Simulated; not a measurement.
**LiTcO3 (Pm-3m): relaxation of cell and ions in Python**

Wanted for LiTcO3 (Pm-3m): a relaxation of cell and ions.

Computed with the Python package of the program. Level of theory: DFT PBEsol, plane waves, PAW.

### 1 The structure

It takes space group Pm-3m (No. 221, cubic). The conventional cell has a = 3.854 Å, b = 3.854 Å, c = 3.854 Å, α = 90.00°, β = 90.00°, γ = 90.00°. Li (site symmetry m-3m) is surrounded by 12 O at 2.73 Å. Tc (site symmetry m-3m) is surrounded by 6 O at 1.93 Å. O (site symmetry 4/mmm) has 2 Tc at 1.93 Å and 4 Li at 2.73 Å as nearest neighbours.

No structure file is read: the coordinates are typed or built in the script.

### 2 The script

Contents of vcrelax_litco3.py:

```python
"""Cell relaxation of LiTcO3."""

from pathlib import Path
import json

import dft as az
import matplotlib.pyplot as plt
import numpy as np

def edges_and_angles(cell):
    cell = np.asarray(cell)
    a, b, c = np.linalg.norm(cell, axis=1)
    cosines = cell[1] @ cell[2] / (b * c), cell[0] @ cell[2] / (a * c), cell[0] @ cell[1] / (a * b)
    return (a, b, c, *np.degrees(np.arccos(cosines)))


def main() -> None:
    system = (
        az.Lattice.from_parameters(3.853851, 3.853851, 3.853851, alpha=90.0, beta=90.0, gamma=90.0)
        .atom("Li", [0.0, 0.0, 0.0])
        .atom("Tc", [0.5, 0.5, 0.5])
        .atom("O", [0.5, 0.5, 0.0])
        .atom("O", [0.5, 0.0, 0.5])
        .atom("O", [0.0, 0.5, 0.5])
    )

    # every cell quantity that the symmetry leaves free
    job = (
        system.calculation()
        .functional("PBEsol")
        .occupations("cold", width=0.05)
        .kpoints(spacing=0.29)
        .relax(force_tolerance=0.02, cell=True, stress_tolerance=0.01)
        .density()
        .potential()
        .electron_localization_function()
        .output_files(volumetric_format="npy")
    )
    done = job.run(threads=1, events_out="stream.ndjson")
    with open("stream.ndjson") as stream:
        events = [json.loads(line) for line in stream]
    steps = [e["data"] for e in events if e["event"] == "relax_step"]
    summary = done.report
    print("step   energy (eV)     max comp. (eV/A)   P (GPa)  SCF")
    for s in steps:
        print(f"{s['step']:4d} {s['lagrangian_ev']:15.5f} {s['allowed_force_max_ev_ang']:12.4f} {s['pressure_gpa']:10.3f} {s['n_scf']:5d}")

    first, last = steps[0], steps[-1]
    symbols = [site.symbol for site in done.lattice.sites]
    print(f"energy gained {first['lagrangian_ev'] - last['lagrangian_ev']:.4f} eV in {len(steps) - 1} steps")
    for label, vectors in (("before", first["cell_ang"]), ("after", done.lattice.cell_ang)):
        print(label, "a b c (A) {:.4f} {:.4f} {:.4f}  angles {:.2f} {:.2f} {:.2f}".format(*edges_and_angles(vectors)), f" V = {abs(np.linalg.det(vectors)):.3f} A^3")
    print("final stress xx yy zz (GPa, compression positive):", np.round(np.diag(summary["stress_gpa"]), 3) + 0.0)

    change = np.array(last["positions_ang"]) @ np.linalg.inv(last["cell_ang"]) - np.array(first["positions_ang"]) @ np.linalg.inv(first["cell_ang"])
    moved = np.linalg.norm(change @ np.array(last["cell_ang"]), axis=1)
    print("displacement within the cell, strain taken out (A):", " ".join(f"{s}:{d:.3f}" for s, d in zip(symbols, moved)))

    fig, (top, bottom) = plt.subplots(2, 1, sharex=True, figsize=(4.5, 4))
    top.plot([s["lagrangian_ev"] - last["lagrangian_ev"] for s in steps], "o-")
    top.set_ylabel("E - E(final) (eV)")
    bottom.semilogy([max(s["allowed_force_max_ev_ang"], 1e-6) for s in steps], "s-")
    bottom.set(xlabel="step", ylabel="largest force (eV/A)")
    fig.tight_layout()
    fig.savefig("relax.png", dpi=100)

    print("atom   start x y z (A)              end x y z (A)")
    for symbol, a, b in zip(symbols, first["positions_ang"], last["positions_ang"]):
        print(f"{symbol:3s}", " ".join(f"{v:8.4f}" for v in a), "  ", " ".join(f"{v:8.4f}" for v in b))

    n_atoms = len(summary["lattice"]["sites"])
    print("F =", round(summary["free_energy_ev"], 4), "eV for", n_atoms, "atoms")
    print("E(sigma -> 0) =", round(summary["energy_sigma0_ev"], 4), "eV, TS =", round(summary["entropy_ts_ev"], 5), "eV")
    print("closed by", summary["closed_by"], "after", summary["n_iterations"], "iterations")

    folder = Path(done.write_results("fields"))
    print("densities in e/A^3, potentials in eV, ELF without unit")
    for name in sorted(p.name for p in folder.glob("*.npy")):
        field = np.load(folder / name)
        print(f"{name:16s} {str(field.shape):16s} min {field.min():10.4f}  mean {field.mean():10.4f}  max {field.max():10.4f}")


if __name__ == "__main__":
    main()
```

### 3 The calls as engine input

The engine receives this input:

```yaml
crystal:
  lattice:
    a: 3.853851
    b: 3.853851
    c: 3.853851
    alpha: 90.0
    beta: 90.0
    gamma: 90.0
  atoms:
    - { symbol: Li, position: [0.0, 0.0, 0.0] }
    - { symbol: Tc, position: [0.5, 0.5, 0.5] }
    - { symbol: O, position: [0.5, 0.5, 0.0] }
    - { symbol: O, position: [0.5, 0.0, 0.5] }
    - { symbol: O, position: [0.0, 0.5, 0.5] }
kpoints:
  mp_grid:
    kspacing: 0.29
hamiltonian:
  xc: pbesol
scf:
  occupations:
    method: cold
    width: 0.05
relax:
  f_tol: 0.02
  cell:
    stress_tol: 0.01
output:
  write_density: true
  write_potential: true
  volumetric_format: npy
  elf: true
```

### 4 The run

Run with:

```console
python vcrelax_litco3.py
```

Log:

```text
DeckWarning: basis.ecutwfc = 500 eV, auto-derived from the records' recommended cutoffs: set by Tc (normal level)
step   energy (eV)     max comp. (eV/A)   P (GPa)  SCF
   1     -7223.49582       0.0000     -8.669     9
   2     -7223.56612       0.0000     -0.956     7
   3     -7223.56688       0.0000      0.080     6
   4     -7223.56689       0.0000      0.000     4
   5     -7223.56671       0.0000     -0.004     8
energy gained 0.0709 eV in 4 steps
before a b c (A) 3.8539 3.8539 3.8539  angles 90.00 90.00 90.00  V = 57.238 A^3
after a b c (A) 3.7966 3.7966 3.7966  angles 90.00 90.00 90.00  V = 54.727 A^3
final stress xx yy zz (GPa, compression positive): [-0.004 -0.004 -0.004]
displacement within the cell, strain taken out (A): Li:0.000 Tc:0.000 O:0.000 O:0.000 O:0.000
atom   start x y z (A)              end x y z (A)
Li    0.0000   0.0000   0.0000      0.0000   0.0000   0.0000
Tc    1.9269   1.9269   1.9269      1.8983   1.8983   1.8983
O     1.9269   1.9269   0.0000      1.8983   1.8983  -0.0000
O     1.9269   0.0000   1.9269      1.8983   0.0000   1.8983
O     0.0000   1.9269   1.9269      0.0000   1.8983   1.8983
F = -7223.5667 eV for 5 atoms
E(sigma -> 0) = -7223.5652 eV, TS = 0.00446 eV
closed by deck_thresholds after 8 iterations
densities in e/A^3, potentials in eV, ELF without unit
elf.npy          (30, 30, 30)     min     0.0043  mean     0.2993  max     0.9998
rho.npy          (30, 30, 30)     min     0.0214  mean     0.6578  max     9.3988
v_es.npy         (30, 30, 30)     min  -167.7740  mean     3.0676  max    13.1767
v_tot.npy        (30, 30, 30)     min  -198.4136  mean    -7.4805  max     8.1123
```

(Warnings from the package without file and line.)

It took 9.6 s on 1 thread of Arm Neoverse V2, shared host; peak memory 0.46 GiB.

Lines on the test bed's own set-up are left out of the output.

A comment line of the script is reworded here; the code is as run.

### 5 Size and end state of the run

From the engine's report, whether the script printed it or not:

```
                                                                  item        value
                                                     SCF cycles in all           34
                                                       k-points solved           20
                                                           plane waves         1357
                                                                 bands           23
                                                     valence electrons           36
                                                      free energy (eV)  -7223.56671
                                                      Fermi level (eV)        9.750
lowest empty less highest filled level on the mesh, by band count (eV)       -4.020
                              pressure (GPa; positive when compressed)         0.00
```

### 6 Path of the relaxation

Relaxation path:

```
step  energy from step 1 (eV/cell)  largest force component (eV/Å)  pressure (GPa)  volume (Å³)
   1                        0.0000                          0.0000           -8.67        57.24
   2                       -0.0703                          0.0000           -0.96        54.97
   3                       -0.0711                          0.0000            0.08        54.71
   4                       -0.0711                          0.0000            0.00        54.73
   5                       -0.0709                          0.0000            0.00        54.73
```

Step 1 is the start. Step 5 repeats the geometry before it on a plane-wave basis chosen anew for that cell, so its energy need not be comparable with the rows above.

|  | before | after | change |
| --- | --- | --- | --- |
| a (Å) | 3.854 | 3.797 | -1.5 % |
| b (Å) | 3.854 | 3.797 | -1.5 % |
| c (Å) | 3.854 | 3.797 | -1.5 % |
| volume (Å³/atom) | 11.45 | 10.95 | -4.4 % |
| shortest distance (Å) | 1.927 | 1.898 | -1.5 % |
| space group (0.01 Å) | Pm-3m | Pm-3m | same |

The run keeps the 48 symmetry operations of the start, so it could not have lowered the symmetry.

### 7 Real-space pictures

Density in a lattice plane of the grid's cell (edges 3.80 and 3.80 Å, at 0.500 of the third edge), which holds Tc and O.

Ten even steps from ' ' (0.02 e/Å³) to '@' (7.36 e/Å³):
```
                ..--**%%%%%%**--..              
                ..::==++++++==::..              
                  ..::::--::::..                
                    ..........                  
                    ..........                  
....              ..::::::::::..              ..
--::::..      ....--==++++++==--....      ..::::
**++==::........--++##%%@@%%##++--........::==++
%%##**--::....::==##@@@@@@@@@@##==::....::--**##
@@%%**==::....::==##@@@@@@@@@@##==::....::==**%%
%%##**--::....::==##@@@@@@@@@@##==::....::--**##
**++==::........--++##%%@@%%##++--........::==++
--::::..      ....--==++++++==--....      ..::::
....              ..::::::::::..              ..
                    ..........                  
                    ..........                  
                  ..::::--::::..                
                ..::==++++++==::..              
                ..--**%%%%%%**--..              
              ..::==##@@@@@@##==::..            
```
Columns run along the first of these edges and rows up along the second, over one cell in 24 and 20 even steps from the bottom left corner. Atoms in the plane (fractional): Tc at (0.50, 0.50), O at (0.50, 1.00), O at (1.00, 0.50).

ELF in the same plane.

Ten even steps from ' ' (0.01) to '@' (0.81):
```
        ..==##%%@@@@%%******%%@@@@%%##==..      
        ..::++##@@@@@@@@%%@@@@@@@@##++::..      
....      ..--++##%%@@@@@@@@@@%%##++--..      ..
==--::........::==++++******++++==::........::--
####++==::......::::::------::::::......::==++##
@@@@%%##==::..::::====++++++====::::..::==##%%@@
@@@@@@%%##--::--++##%%######%%##++--::--##%%@@@@
%%@@@@@@%%==::==**%%@@%%%%%%@@%%**==::==%%@@@@@@
++##%%@@%%++--==##%%%%**++**%%%%##==--++%%@@%%##
--++##@@@@++--==##%%##==--==##%%##==--++@@@@##++
++##%%@@%%++--==##%%%%**++**%%%%##==--++%%@@%%##
%%@@@@@@%%==::==**%%@@%%%%%%@@%%**==::==%%@@@@@@
@@@@@@%%##--::--++##%%######%%##++--::--##%%@@@@
@@@@%%##==::..::::====++++++====::::..::==##%%@@
####++==::......::::::------::::::......::==++##
==--::........::==++++******++++==::........::--
....      ..--++##%%@@@@@@@@@@%%##++--..      ..
        ..::++##@@@@@@@@%%@@@@@@@@##++::..      
        ..==##%%@@@@%%******%%@@@@%%##==..      
        ::==##@@@@@@##++--++##@@@@@@##==::      
```
Columns run along the first of these edges and rows up along the second, over one cell in 24 and 20 even steps from the bottom left corner. Atoms in the plane (fractional): Tc at (0.50, 0.50), O at (0.50, 1.00), O at (1.00, 0.50).

Both are smooth fields of the valence electrons: close to the nuclei they are not physical.

The highest ELF values outside the cores: 0.83 in the shell around O, 0.6 Å from O.

### 8 Results

```
                                         quantity                                                                      value
                                      free energy                                         -7223.5667 eV (-1444.7133 eV/atom)
                          moves of the relaxation                                                                          3
energy gained (ahead of the last change of basis)                                                              14.2 meV/atom
                     last largest force component                                                                0.0000 eV/Å
                        relaxed conventional cell  a = 3.797 Å, b = 3.797 Å, c = 3.797 Å, α = 90.00°, β = 90.00°, γ = 90.00°
                           space group at the end                                                                      Pm-3m
                    highest ELF outside the cores                                                0.83, in the shell around O
```

What this shows: Over 3 moves the cell shrank by 4.4 % in volume, and the space group stayed Pm-3m. Caveats:
- No spin polarisation was allowed.
- Forces vanish by symmetry, so the ions can't move, and the end may be a saddle.
- The mesh is modest for a metal, so energies can be off by several to tens of meV an atom and pressures by half a GPa or more; differences at equal mesh fare better.
- Energies along a relaxation are free energies. Rows at an unchanged volume are solved on a plane-wave basis chosen afresh for that cell, so the energy jumps there and such rows are no steps of the walk.
- Grid values close to the nuclei reflect the PAW or pseudopotential construction, not the all-electron fields.
- This cell is a computed structure, which may not be the phase found in nature.
